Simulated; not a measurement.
# CsHSO3 (R3m): cell relaxations under several functionals, by script

Aim: cell relaxations under several functionals, for CsHSO3 (R3m), run from a script.

All numbers are computed with an electronic-structure code through its Python package. The levels of theory stand in the script.

**1. Starting point**

The structure is trigonal, space group R3m (No. 160). The conventional cell has a = 6.502 Å, b = 6.502 Å, c = 8.575 Å, α = 90.00°, β = 90.00°, γ = 120.00°. Cs (site symmetry 3m) has 12 O at 3.28 to 3.69 Å and 1 H at 3.42 Å in its first shell of neighbours. H (site symmetry 3m) is surrounded by 1 S at 1.36 Å. Around S (site symmetry 3m) lie 1 H at 1.36 Å and 3 O at 1.47 Å. Around O (site symmetry m) lie 1 S at 1.47 Å.

Input file cshso3.xyz:

```xyz
6
Lattice="3.25124513 1.87710725 2.85820669 -3.25124513 1.87710725 2.85820669 0.0 -3.7542145 2.85820669" Properties=species:S:1:pos:R:3 pbc="T T T"
Cs   -0.00000000   -0.00000000    8.53762916
H     0.00000000    0.00000000    5.12224651
S     0.00000000    0.00000000    3.76637614
O     1.22986475   -0.71006274    3.37066886
O     0.00000000    1.42012549    3.37066886
O    -1.22986475   -0.71006274    3.37066886
```

**2. Script**

run_lattice.py

```python
# -*- coding: utf-8 -*-
import dft
import numpy as np

def edges_and_angles(cell):
    cell = np.asarray(cell)
    a, b, c = np.linalg.norm(cell, axis=1)
    cosines = cell[1] @ cell[2] / (b * c), cell[0] @ cell[2] / (a * c), cell[0] @ cell[1] / (a * b)
    return (a, b, c, *np.degrees(np.arccos(cosines)))

system = dft.Crystal.from_extxyz('cshso3.xyz')

model = (
    system.calculation()
    .basis(17 * dft.Ha)
    .kpoints(4, 4, 4)
    .occupations('fixed')
    .relax(cell=True, force_tolerance=0.05)
)

levels = [('blyp', 'd3bj'), ('pbesol', 'd3bj'), ('lda', 'none')]
print('level            a       b       c    alpha   beta  gamma  V/atom  steps')
for name, dispersion in levels:
    seen = []
    run = model.functional(name, dispersion=dispersion).session().plan()
    result = run.execute(on_event=lambda e: seen.append(e) if e['event'] == 'relax_step' else None)
    cell = result.lattice.cell_ang
    label = name if dispersion == 'none' else f'{name}+{dispersion}'
    print('{:13s} {:7.4f} {:7.4f} {:7.4f} {:6.2f} {:6.2f} {:6.2f}'.format(label, *edges_and_angles(cell)), f'{abs(np.linalg.det(cell)) / len(result.lattice.sites):7.3f} {len(seen):5d}')
```

**3. Launch**

The run is started by

```
> python run_lattice.py
```

The program printed:

```text
level            a       b       c    alpha   beta  gamma  V/atom  steps
blyp+d3bj      4.6596  4.6596  4.6596  85.76  85.76  85.76  16.730     8
pbesol+d3bj    4.5527  4.5527  4.5527  85.62  85.62  85.62  15.597    10
lda            4.4869  4.4869  4.4869  85.88  85.88  85.88  14.944     9
```

Run time: 74 s. Hardware: 1 thread of Arm Neoverse V2, shared host; peak memory 0.44 GiB.

**4. The runs side by side**

From the records of these 3 runs:

```
run  functional  dispersion  energy (eV/atom)  final volume (Å³/atom)  pressure (GPa)  gap on the mesh (eV)  SCF cycles in all  CPU time (s)
  1        blyp        d3bj        -1387.0452                   16.73            0.01                  5.89                 45            23
  2      pbesol        d3bj        -1361.8046                   15.60           -0.02                  5.96                 55            27
  3         lda        none        -1342.8454                   14.94           -0.01                  5.97                 53            23
```

Totals under unlike functionals or potentials can't be compared directly.

**5. The relaxation of run 1, step by step**

Step by step:

| step | E - E(step 1) (eV/cell) | largest force component (eV/Å) | pressure (GPa) | volume (Å³) |
| --- | --- | --- | --- | --- |
| 1 | 0.0000 | 0.5104 | -0.05 | 104.66 |
| 2 | -0.0251 | 0.3594 | 0.64 | 99.60 |
| 3 | -0.0273 | 0.1906 | 0.36 | 100.10 |
| 4 | -0.0283 | 0.0361 | 0.01 | 100.44 |
| 5 | -0.0283 | 0.0159 | 0.00 | 100.50 |
| 6 | -0.0267 | 0.0163 | -0.04 | 100.50 |
| 7 | -0.0268 | 0.0028 | 0.01 | 100.38 |
| 8 | -0.0267 | 0.0028 | 0.01 | 100.38 |

Step 1 is the start. Steps 6, 8 each repeat the geometry before them on a plane-wave basis chosen anew, so the energy can jump there without any move.

Lengths and angles in the start's conventional setting:

|  | before | after | change |
| --- | --- | --- | --- |
| a (Å) | 6.502 | 6.342 | -2.5 % |
| b (Å) | 6.502 | 6.342 | -2.5 % |
| c (Å) | 8.575 | 8.647 | +0.8 % |
| volume (Å³/atom) | 17.44 | 16.73 | -4.1 % |
| shortest distance (Å) | 1.356 | 1.351 | -0.4 % |
| space group (0.01 Å) | R3m | R3m | same |

Forces and stress were held to the start's 6 operations: a distortion of lower symmetry was not tested.

**6. How the relaxation of run 3 went**

The steps of the relaxation:

```
step  energy from step 1 (eV/cell)  largest force component (eV/Å)  pressure (GPa)  volume (Å³)
   1                        0.0000                          0.4318           -3.57       104.66
   2                       -0.1711                          0.1335           -0.83        92.14
   3                       -0.1788                          0.2208            0.58        88.83
   4                       -0.1799                          0.0994            0.04        90.00
   5                       -0.1772                          0.4571           -0.59        89.85
   6                       -0.1801                          0.0038           -0.01        89.97
   7                       -0.1759                          0.0048           -0.10        89.97
   8                       -0.1762                          0.0020           -0.01        89.66
   9                       -0.1760                          0.0021           -0.01        89.66
```

Step 1 is the start. Steps 7, 9 each repeat the geometry before them on a plane-wave basis chosen anew, so the energy can jump there without any move. Step 5 was tried and not accepted.

Lengths and angles in the start's conventional setting:

|  | before | after | change |
| --- | --- | --- | --- |
| a (Å) | 6.502 | 6.113 | -6.0 % |
| b (Å) | 6.502 | 6.113 | -6.0 % |
| c (Å) | 8.575 | 8.312 | -3.1 % |
| volume (Å³/atom) | 17.44 | 14.94 | -14.3 % |
| shortest distance (Å) | 1.356 | 1.361 | +0.4 % |
| space group (0.01 Å) | R3m | R3m | same |

The run keeps the 6 symmetry operations of the start, so it could not have lowered the symmetry.

**7. Summary of results**

| quantity | value |
| --- | --- |
| runs compared | 3 |
| relaxed volume | 14.94 (lda) to 16.73 Å³/atom (blyp d3bj) |
| gap on the mesh | 5.89 (blyp) to 5.97 eV (lda) |

From smallest to largest: LDA (14.94 Å³ an atom, -14.3 % against the start), PBEsol+D3BJ (15.60 Å³ an atom, -10.6 % against the start) and BLYP+D3BJ (16.73 Å³ an atom, -4.1 % against the start). The spread is 12.0 % in volume. In run 1, the volume shrank by 4.1 % over 5 moves, and the space group stayed R3m. In run 3, over 5 moves the cell shrank by 14.3 % in volume, and the space group stayed R3m. Edges and angles that the script prints are those of the cell as typed, here a primitive one. This cell is a computed structure, which may not be the phase found in nature.
